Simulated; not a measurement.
# VBrO: energy against volume, part 2 of 3

Aim, for VBrO: follow energy and moments against volume.

DFT PBE+U, scalar-relativistic, plane waves, PAW.

**4. V/V0 = 1.1, start: ferromagnetic**

The input, input.yaml:

```yaml
crystal:
  lattice:
    - [3.4891067902, 0.0, 0.0]
    - [0.0, 3.8968574358, 0.0]
    - [0.0, 0.0, 8.6969599727]
  atoms:
    - { symbol: V, position: [0.5, 0.5, 0.104], spin: 2.0 }
    - { symbol: V, position: [0.0, 0.0, 0.896], spin: 2.0 }
    - { symbol: Br, position: [0.0, 0.5, 0.328] }
    - { symbol: Br, position: [0.5, 0.0, 0.672] }
    - { symbol: O, position: [0.0, 0.5, 0.963] }
    - { symbol: O, position: [0.5, 0.0, 0.037] }
basis:
  ecutwfc: 420
kpoints:
  mp_grid: { grid: [8, 8, 4] }
hamiltonian:
  xc: pbe
  hubbard: { sites: [{ species: V, l: d, u_eff: 3.25 }] }
scf:
  occupations: { method: gaussian, width: 0.02 }
output:
  forces: true
  stress: true
  eigenvalues: true
  populations: true
magnetization:
  spin_polarized: true
```

Run with:

```bash
> dft run input.yaml --threads 1 --pin off --max-ram 2560MiB --backend cpu --events-out ev --progress --plain --runs-dir out
```

Log:

```text
Warning: RAYON_NUM_THREADS=1 ignored (pool sized by the plan → 1); use --threads N
V: projections on atomic orbitals take those of the free atom [Ne] 3s2 3p6 3d3 4s2, of charge +0.00 (hamiltonian.pseudopotentials.projection_atoms); the dataset's partial waves leave at most 5.8e-7 of an orbital's norm unspanned inside its sphere
Br: projections on atomic orbitals take those of the free atom [Ar 3d10] 4s2 4p5, of charge +0.00 (hamiltonian.pseudopotentials.projection_atoms); the dataset's partial waves leave at most 2.8e-6 of an orbital's norm unspanned inside its sphere
O: projections on atomic orbitals take those of the free atom [He] 2s2 2p4, of charge +0.00 (hamiltonian.pseudopotentials.projection_atoms); the dataset's partial waves leave at most 1.9e-8 of an orbital's norm unspanned inside its sphere
Engine: dft, aarch64-unknown-linux-gnu
Pseudopotentials: kind: paw
Pseudopotential: V, paw, valence charge 13, recommended cutoff 420 eV (normal), V.paw
Pseudopotential: Br, paw, valence charge 7, recommended cutoff 420 eV (normal), Br.paw
Pseudopotential: O, paw, valence charge 6, recommended cutoff 420 eV (normal), O.paw
Functional definition: PBE
  parameter kappa = 0.804
  parameter beta = 0.06672455060314922
  exchange = pbe_x(kappa = kappa, mu = beta*pi^2/3)
  correlation = pbe_c(beta = beta)
Crystal: 6 atoms, lattice volume = 118.249 Å³
Basis set: ecut = 420 eV, 2315 PW (Γ), exchange–correlation on 48×54×120 points (8 copies of the dense FFT grid, shifted against one another)
Bands: 34, of which v1, the nominal top of the filled ones, is band 26 counted from 1 (25 counted from 0)
Symmetry: 8 space group operations
Space group: Pmmn (ITA 59), of the structure as read, at distance tolerance 4.9e-5 Å
Magnetic group: BNS 59.405 (UNI 503), of the structure as read, at distance tolerance 4.9e-5 Å
k-points: 75 of 256
Non-local potential: V, projectors of the file, l = 0: 3, l = 1: 2, l = 2: 3, l = 3: 1
Non-local potential: Br, projectors of the file, l = 0: 2, l = 1: 2, l = 2: 2
Non-local potential: O, projectors of the file, l = 0: 2, l = 1: 2, l = 2: 1
PAW form: soft (Blöchl's): semilocal exchange-correlation on the pseudo side does not see the compensation charge
PAW one-centre angular grid: V, 590 points (default); XC on 64 Gauss nodes
PAW one-centre angular grid: Br, 110 points (default); XC on 64 Gauss nodes
PAW one-centre angular grid: O, 110 points (default); XC on 64 Gauss nodes
Initial density: superposition of atomic densities (chi_scale 0.1, normalization cell, long waves kept (reshape's long-wave potential 0.07 eV rms))
Starting moments: Σ|m| = 4 μB on 2 of 6 sites
Initial wavefunctions: pseudopotential atomic-orbital guess
Functional: x = pbe(κ = 0.804, μ = 0.2195149727645171), c = pbe(β = 0.06672455060314922)
SCF iter   1: F=—  HF=-12525.555586 eV  |F-HF|=—  |Δ(HF+E_count)|=         —  Δρ=7.01e-2 (↑7.01e-2 ↓2.46e-2)  dr2=1.68e1  dr2_m=9.12e-1  M=4.000 μB ∫|m|=6.330 μB  β_m=1.00  ethr=3.10e-3  ⟨swp⟩=6.6  Hψ=21098  notcnv=0
preconditioner: auto → Kerker (q_TF=auto, 2.379 Å⁻¹)  [metal: Δε(μ)=0.002 eV  Ē_g=7.737 eV  σ=0.020 eV  W_gap=0.07  n_scr=26 (ndim 8)  ℏωp=20.5 eV  f_vac=0.060  D(μ)=4.14/eV (n_scr^D=30)]
spin=Collinear: Kerker preconditioning applied to the charge; magnetization (m = ρ↑ − ρ↓) channel mixes plain (no charge-response kernel on spin).
SCF iter   2: F=—  HF=-12524.959870 eV  |F-HF|=—  |Δ(HF+E_count)|=   5.96e-1  Δρ=1.92e-2 (↑1.92e-2 ↓1.50e-2)  dr2=1.90e0  dr2_m=1.06e-1  M=4.000 μB ∫|m|=5.711 μB  β_m=0.30  ethr=3.10e-3  ⟨swp⟩=3.1  Hψ=11455  notcnv=0  defer=296
SCF iter   3: F=—  HF=-12525.350641 eV  |F-HF|=—  |Δ(HF+E_count)|=   3.91e-1  Δρ=1.79e-2 (↑1.79e-2 ↓1.09e-2)  dr2=8.98e-1  dr2_m=1.07e-1  M=4.000 μB ∫|m|=5.508 μB  β_m=0.30  ethr=3.10e-3  ⟨swp⟩=2.0  Hψ=5833  notcnv=0  defer=292
SCF iter   4: F=—  HF=-12525.605654 eV  |F-HF|=—  |Δ(HF+E_count)|=   2.55e-1  Δρ=1.39e-2 (↑1.39e-2 ↓7.97e-3)  dr2=1.44e-1  dr2_m=1.07e-1  M=4.000 μB ∫|m|=5.266 μB  β_m=0.30  ethr=1.73e-3  ⟨swp⟩=2.7  Hψ=9128  notcnv=0  defer=294
SCF iter   5: F=—  HF=-12525.867704 eV  |F-HF|=—  |Δ(HF+E_count)|=   2.62e-1  Δρ=1.42e-2 (↑1.42e-2 ↓6.84e-3)  dr2=8.45e-2  dr2_m=1.10e-1  M=4.000 μB ∫|m|=5.114 μB  β_m=0.30  ethr=2.76e-4  ⟨swp⟩=2.3  Hψ=8364  notcnv=0  defer=321
SCF iter   6: F=—  HF=-12526.163315 eV  |F-HF|=—  |Δ(HF+E_count)|=   2.96e-1  Δρ=1.53e-2 (↑1.53e-2 ↓6.91e-3)  dr2=7.47e-2  dr2_m=1.19e-1  M=4.000 μB ∫|m|=4.949 μB  β_m=0.30  ethr=1.62e-4  ⟨swp⟩=2.9  Hψ=8620  notcnv=0  defer=309
SCF iter   7: F=—  HF=-12526.450997 eV  |F-HF|=—  |Δ(HF+E_count)|=   2.88e-1  Δρ=1.04e-2 (↑4.82e-3 ↓1.04e-2)  dr2=6.84e-2  dr2_m=5.45e-2  M=4.000 μB ∫|m|=4.912 μB  β_m=1.00  ethr=1.44e-4  ⟨swp⟩=2.8  Hψ=10651  notcnv=0  defer=321
SCF iter   8: F=—  HF=-12526.631466 eV  |F-HF|=—  |Δ(HF+E_count)|=   1.80e-1  Δρ=3.72e-3 (↑3.72e-3 ↓2.23e-3)  dr2=6.95e-3  dr2_m=7.71e-3  M=4.000 μB ∫|m|=4.688 μB  β_m=0.30  ethr=1.32e-4  ⟨swp⟩=2.5  Hψ=9992  notcnv=0  defer=344
SCF iter   9: F=—  HF=-12526.733353 eV  |F-HF|=—  |Δ(HF+E_count)|=   1.02e-1  Δρ=3.14e-3 (↑2.10e-3 ↓3.14e-3)  dr2=3.58e-3  dr2_m=6.35e-3  M=4.000 μB ∫|m|=4.628 μB  β_m=0.30  ethr=1.34e-5  ⟨swp⟩=2.5  Hψ=9565  notcnv=0  defer=358
Mixer restart at iter 9: flushing history
spin-set hold released at iteration 9 (site moments contracting): the magnetisation degrees of freedom join the quasi-Newton model from the next iteration; the mixer history was flushed
SCF iter  10: F=—  HF=-12526.791406 eV  |F-HF|=—  |Δ(HF+E_count)|=   5.81e-2  Δρ=3.05e-3 (↑3.05e-3 ↓2.20e-3)  dr2=2.57e-3  dr2_m=7.06e-3  M=4.000 μB ∫|m|=4.560 μB  β_m=0.65  ethr=6.88e-6  ⟨swp⟩=2.3  Hψ=8043  notcnv=0  defer=365
SCF iter  11: F=—  HF=-12526.878635 eV  |F-HF|=—  |Δ(HF+E_count)|=   8.72e-2  Δρ=3.10e-3 (↑1.75e-3 ↓3.10e-3)  dr2=1.89e-2  dr2_m=1.20e-3  M=4.000 μB ∫|m|=4.380 μB  β_m=0.58  ethr=4.94e-6  ⟨swp⟩=3.1  Hψ=11262  notcnv=0  defer=367
SCF iter  12: F=—  HF=-12526.877317 eV  |F-HF|=—  |Δ(HF+E_count)|=   1.32e-3  Δρ=1.16e-3 (↑1.16e-3 ↓7.06e-4)  dr2=8.54e-4  dr2_m=8.11e-4  M=4.000 μB ∫|m|=4.333 μB  β_m=0.79  ethr=4.94e-6  ⟨swp⟩=2.5  Hψ=10169  notcnv=0  defer=385
SCF iter  13: F=—  HF=-12526.878541 eV  |F-HF|=—  |Δ(HF+E_count)|=   1.22e-3  Δρ=3.73e-4 (↑3.73e-4 ↓2.93e-4)  dr2=2.09e-4  dr2_m=8.96e-5  M=4.000 μB ∫|m|=4.312 μB  β_m=0.90  ethr=1.64e-6  ⟨swp⟩=2.3  Hψ=8748  notcnv=0  defer=389
SCF iter  14: F=—  HF=-12526.878745 eV  |F-HF|=—  |Δ(HF+E_count)|=   2.04e-4  Δρ=1.01e-4 (↑1.01e-4 ↓6.92e-5)  dr2=2.65e-5  dr2_m=1.78e-6  M=4.000 μB ∫|m|=4.299 μB  β_m=0.90  ethr=4.01e-7  ⟨swp⟩=2.2  Hψ=8486  notcnv=0  defer=384
SCF iter  15: F=—  HF=-12526.878749 eV  |F-HF|=—  |Δ(HF+E_count)|=   3.82e-6  Δρ=3.82e-5 (↑3.82e-5 ↓3.30e-5)  dr2=1.27e-5  dr2_m=6.21e-7  M=4.000 μB ∫|m|=4.297 μB  β_m=0.95  ethr=5.09e-8  ⟨swp⟩=2.3  Hψ=8503  notcnv=0  defer=386
SCF iter  16: F=—  HF=-12526.878750 eV  |F-HF|=—  |Δ(HF+E_count)|=   1.25e-6  Δρ=1.03e-5 (↑1.03e-5 ↓7.54e-6)  dr2=2.55e-6  dr2_m=2.15e-8  M=4.000 μB ∫|m|=4.299 μB  β_m=0.97  ethr=2.45e-8  ⟨swp⟩=2.1  Hψ=6965  notcnv=0  defer=386
SCF iter  17: F=—  HF=-12526.878750 eV  |F-HF|=—  |Δ(HF+E_count)|=   9.81e-8  Δρ=7.22e-6 (↑5.92e-6 ↓7.22e-6)  dr2=7.35e-7  dr2_m=1.44e-8  M=4.000 μB ∫|m|=4.299 μB  β_m=0.99  ethr=4.91e-9  ⟨swp⟩=2.1  Hψ=5842  notcnv=0  defer=386
SCF iter  18: F=—  HF=-12526.878750 eV  |F-HF|=—  |Δ(HF+E_count)|=   5.34e-8  Δρ=4.57e-6 (↑4.57e-6 ↓2.25e-6)  dr2=1.17e-7  dr2_m=2.82e-9  M=4.000 μB ∫|m|=4.299 μB  β_m=0.99  ethr=1.41e-9  ⟨swp⟩=2.0  Hψ=6510  notcnv=0  defer=386
iter 19 met the thresholds in force, and the SCF goes on: an eigenvalue changes by 0.37 meV, over its tolerance of 0.07 meV (output.eigenvalues, Limitations)
SCF iter  19: F=-12526.878750 eV  HF=-12526.878750 eV  |F-HF|=9.80e-9  |Δ(HF+E_count)|=   3.40e-9  Δρ=2.03e-6 (↑2.03e-6 ↓1.03e-6)  dr2=1.59e-8  dr2_m=4.75e-10  M=4.000 μB ∫|m|=4.299 μB  β_m=1.00  ethr=1.92e-10  ⟨swp⟩=9.9  Hψ=17746  notcnv=0
iter 20 met the thresholds in force, and the SCF goes on: an eigenvalue changes by 0.19 meV, over its tolerance of 0.06 meV (output.eigenvalues, Limitations)
SCF iter  20: F=-12526.878750 eV  HF=-12526.878750 eV  |F-HF|=1.04e-8  |Δ(HF+E_count)|=   2.89e-9  Δρ=1.86e-6 (↑1.86e-6 ↓1.44e-6)  dr2=1.18e-8  dr2_m=9.00e-11  M=4.000 μB ∫|m|=4.299 μB  β_m=1.00  ethr=3.05e-11  ⟨swp⟩=1.6  Hψ=14425  notcnv=0
Mixer restart at iter 20: flushing history
SCF iter  21: F=-12526.878750 eV  HF=-12526.878750 eV  |F-HF|=1.51e-7  |Δ(HF+E_count)|=   2.95e-8  Δρ=6.62e-6 (↑6.62e-6 ↓4.94e-6)  dr2=1.63e-7  dr2_m=1.16e-9  M=4.000 μB ∫|m|=4.299 μB  β_m=1.00  ethr=2.26e-11  ⟨swp⟩=2.4  Hψ=8764  notcnv=0  κ⁻¹=1.0e0(r=1)
SCF iter  22: F=-12526.878750 eV  HF=-12526.878750 eV  |F-HF|=9.28e-10  |Δ(HF+E_count)|=   3.12e-8  Δρ=2.26e-7 (↑2.26e-7 ↓2.21e-7)  dr2=1.01e-9  dr2_m=1.22e-12  M=4.000 μB ∫|m|=4.299 μB  ethr=2.26e-11  ⟨swp⟩=1.9  Hψ=15186  notcnv=0
SCF 1 converged in 22 iterations: F = -12526.878750 eV  dr2 = 1.01e-9
Symmetry: 4 space group operations
k-points: 75 of 256 (time reversal used)
Initial density: read from a saved state, or passed on in memory by an earlier SCF of this step, an earlier step, the calling program or the single point that the run made first
Starting moments: Σ|m| = 4 μB on 2 of 6 sites; this step starts from the density that it was given
Initial wavefunctions: those read from a saved state, or passed on in memory by an earlier step or the calling program
iter 1 solved again at ethr=1.94e-12 eV; its pass at ethr=1.92e-6 eV (dr2=1.01e-9 eV) is discarded
SCF iter   1: F=—  HF=-12526.878750 eV  |F-HF|=—  |Δ(HF+E_count)|=         —  Δρ=2.26e-7 (↑2.26e-7 ↓2.21e-7)  dr2=1.01e-9  dr2_m=1.23e-12  M=4.000 μB ∫|m|=4.299 μB  ethr=1.94e-12  ⟨swp⟩=1.0  Hψ=24571  notcnv=0
preconditioner: auto → Resta (q_TF=auto, 2.379 Å⁻¹)  ε∞=6.2  [insulator: Δε(μ)=1.527 eV  Ē_g=8.998 eV  σ=0.020 eV  W_gap=1.00  n_scr=26 (ndim 8)  ℏωp=20.5 eV  f_vac=0.093  D(μ)=0.00/eV (n_scr^D=0)  ε∞_Penn≈6.2]
spin=Collinear: Resta preconditioning applied to the charge; magnetization (m = ρ↑ − ρ↓) channel mixes plain (no charge-response kernel on spin).
SCF iter   2: F=—  HF=-12526.878748 eV  |F-HF|=—  |Δ(HF+E_count)|=   1.52e-6  Δρ=4.49e-5 (↑4.49e-5 ↓2.73e-5)  dr2=3.37e-6  dr2_m=3.01e-7  M=4.000 μB ∫|m|=4.299 μB  ethr=1.92e-6  ⟨swp⟩=1.0  Hψ=16573  notcnv=0
SCF iter   3: F=—  HF=-12526.878750 eV  |F-HF|=—  |Δ(HF+E_count)|=   1.30e-6  Δρ=3.89e-6 (↑3.01e-6 ↓3.89e-6)  dr2=8.17e-8  dr2_m=4.92e-9  M=4.000 μB ∫|m|=4.299 μB  ethr=1.92e-10  ⟨swp⟩=2.0  Hψ=12296  notcnv=0
SCF iter   4: F=-12526.878750 eV  HF=-12526.878750 eV  |F-HF|=2.91e-11  |Δ(HF+E_count)|=   2.20e-7  Δρ=8.42e-8 (↑8.42e-8 ↓7.52e-8)  dr2=2.98e-11  dr2_m=3.87e-13  M=4.000 μB ∫|m|=4.299 μB  ethr=1.92e-10  ⟨swp⟩=1.0  Hψ=10800  notcnv=0
an SCF along what the orbitals of the run's state read of its open shells (or to have them read: on a GPU, or by another smearing), with 4 of the crystal's symmetry operations given up, reached no lower state that the run goes on to. This is no proof of a minimum
k-points: 90 of 256
iter 1 solved again at ethr=1.94e-12 eV; its pass at ethr=1.92e-6 eV (dr2=1.01e-9 eV) is discarded
SCF iter   1: F=—  HF=-12526.878750 eV  |F-HF|=—  |Δ(HF+E_count)|=         —  Δρ=2.26e-7 (↑2.26e-7 ↓2.21e-7)  dr2=1.01e-9  dr2_m=1.23e-12  M=4.000 μB ∫|m|=4.299 μB  ethr=1.94e-12  ⟨swp⟩=1.0  Hψ=29540  notcnv=0
spin=Collinear: Resta preconditioning applied to the charge; magnetization (m = ρ↑ − ρ↓) channel mixes plain (no charge-response kernel on spin).
SCF iter   2: F=—  HF=-12526.878749 eV  |F-HF|=—  |Δ(HF+E_count)|=   8.03e-7  Δρ=2.36e-5 (↑2.36e-5 ↓1.56e-5)  dr2=9.83e-7  dr2_m=1.09e-7  M=4.000 μB ∫|m|=4.299 μB  ethr=1.92e-6  ⟨swp⟩=1.0  Hψ=19917  notcnv=0
SCF iter   3: F=-12526.878750 eV  HF=-12526.878750 eV  |F-HF|=1.09e-9  |Δ(HF+E_count)|=   6.95e-7  Δρ=2.88e-6 (↑2.88e-6 ↓2.03e-6)  dr2=1.21e-8  dr2_m=4.63e-9  M=4.000 μB ∫|m|=4.299 μB  ethr=1.92e-10  ⟨swp⟩=1.1  Hψ=13175  notcnv=0
an SCF along what the orbitals of the run's state read of its open shells (or to have them read: on a GPU, or by another smearing), with 4 of the crystal's symmetry operations given up (90 k-points in place of 75), reached no lower state that the run goes on to. This is no proof of a minimum
SCF converged after 22 iterations
an eigenvalue changed by more than its tolerance at an iteration that met the thresholds in force, so the SCF went on 2 times, its first undamped step at iteration 20: the last check found none over its tolerance
Magnetization: 4.0000 μB (28.0000 up, 24.0000 down)
Absolute magnetization: 4.2976 μB (∫|ρ↑−ρ↓|, with the PAW one-centre terms)
Spin contamination: 0.0359 ħ² per cell (⟨S²⟩ above its minimum at these occupations)
Per-site moments (μB) at R_I (Å): [(1.6044842890226758, 0.8388985906564739), (1.6044842890226767, 0.8388985906564739), (-0.03121264982623378, 1.0787197832449045), (-0.031212649826233754, 1.078719783244904), (-0.026972051420184592, 0.8388985906564739), (-0.026972051420184436, 0.8388985906564739)]
Free energy (F): -12526.878750 eV
Harris-Foulkes:  -12526.878750 eV  (|F-HF|=9.28e-10)
Internal energy: -12526.878750 eV  (E = F + TS)
E sigma→0 (E₀):  -12526.878750 eV
Fermi energy:    5.939740 eV
--- Per-component energies (eV) ---
  E_band       = -642.731440
  E_kinetic    = 1276.777452
  E_local      = -7132.062226  (includes V_loc(G=0)·N_el)
  E_nonlocal   = 147.280027
  E_hartree    = 3138.199988
  E_xc         = -932.889908
  E_vxc        = -719.817629  (∫ρ·V_xc dr)
  E_hubbard    = 3.340772  (on-site DFT+U / exact-exchange correction)
  E_vhub       = -3.884894  (the Hubbard potential's part of the band-sum identity)
  E_paw        = -7034.474208  (= ΣΔE_a)
  E_vpaw       = -487.427100  (= ΣTr[D̂ρ^β])
  E_aug_tail   = 0.005422  (compensation charges beyond the density's cutoff)
  E_ewald      = -1993.056070
  E_smearing   = -0.000000  (= −TS)
  E_closure    = -0.000000  (closes the sum)
  Σ components = -12526.878750   (vs F -12526.878750, Δ=0.00e0)
--- Forces (eV/Å), atoms counted from 1 ---
  atom   1  V      0.00000000     0.00000000     0.26917093
  atom   2  V      0.00000000    -0.00000000    -0.26917093
  atom   3  Br     0.00000000    -0.00000000    -0.63552805
  atom   4  Br     0.00000000     0.00000000     0.63552805
  atom   5  O      0.00000000     0.00000000    -0.00246367
  atom   6  O      0.00000000     0.00000000     0.00246367
  max |Σ_I F_I| component: 0.00e0 eV/Å
--- Stress (GPa, compression-positive) ---
       -2.942016       0.000000      -0.000000
        0.000000      -3.645529      -0.000000
       -0.000000      -0.000000      -3.045879
  P = ⅓ Tr σ = -3.2111 GPa (-32.111 kbar)
--- Band table (eV; the first three rows and the last of 150) ---
  k-point 0 ↑: bands = ["-60.0389", "-60.0237", "-33.9533", "-33.9494", "-33.8962", "-33.8914", "-33.6609", "-33.6172", "-13.1648", "-11.9977", "-8.7807", "-8.6276", "-0.2816", "0.1130", "0.7396", "1.1998", "2.5007", "2.6466", "2.9046", "3.0798", "3.3731", "3.3821", "3.6745", "4.0938", "4.1401", "4.3551", "4.5867", "4.9174", "7.5519", "7.7810", "7.8297", "8.3578", "8.3706", "8.6484"]
  k-point 1 ↑: bands = ["-60.0389", "-60.0237", "-33.9533", "-33.9494", "-33.8962", "-33.8914", "-33.6609", "-33.6172", "-13.1646", "-11.9977", "-8.7973", "-8.6095", "-0.3190", "0.1129", "0.7398", "1.2603", "2.5478", "2.6414", "2.9046", "3.0794", "3.3263", "3.3849", "3.6745", "4.0900", "4.1958", "4.3608", "4.5304", "4.8369", "7.5200", "7.7841", "7.8138", "8.3080", "8.4309", "8.7011"]
  k-point 2 ↑: bands = ["-60.0389", "-60.0237", "-33.9533", "-33.9494", "-33.8962", "-33.8914", "-33.6609", "-33.6172", "-13.1645", "-11.9977", "-8.8112", "-8.5941", "-0.3541", "0.1128", "0.7398", "1.3177", "2.6080", "2.6363", "2.9046", "3.0789", "3.2724", "3.3821", "3.6745", "4.0862", "4.2832", "4.3664", "4.4424", "4.7589", "7.4940", "7.7507", "7.8406", "8.2878", "8.4617", "8.7361"]
  k-point 74 ↓: bands = ["-58.0799", "-58.0799", "-32.2706", "-32.2706", "-32.0819", "-32.0819", "-31.4235", "-31.4235", "-12.2392", "-12.2392", "-8.1918", "-8.1918", "-0.2266", "-0.2266", "1.9853", "1.9853", "2.1026", "2.1026", "2.2749", "2.2749", "3.2721", "3.2721", "3.6366", "3.6366", "7.8914", "7.8914", "9.1324", "9.1324", "9.1715", "9.1715", "9.7319", "9.7319", "9.9247", "9.9247"]
Occupation matrices written to <dir>
--- Löwdin populations: 6 sites ---
  site symbol       q [e]    m [muB]
     0      V     11.7123     2.0601
     1      V     11.7123     2.0601
     2     Br      7.3214    -0.0400
     3     Br      7.3214    -0.0400
     4      O      6.8490    -0.0353
     5      O      6.8490    -0.0353
  spilling = 0.004507 (of n_electrons = 52.000000)
```

It took 4.9 min on 1 thread of Arm Neoverse V2, shared host; peak memory 1.8 GiB.

Result: -2087.8131 eV/atom at zero smearing, pressure -3.21 GPa, largest force 0.636 eV/Å and a gap of 1.53 eV on the mesh. Site moments in spheres: V +1.60 (×2) μB; cell moment 4.00 μB.

(Part 2 of 3 ends here.)
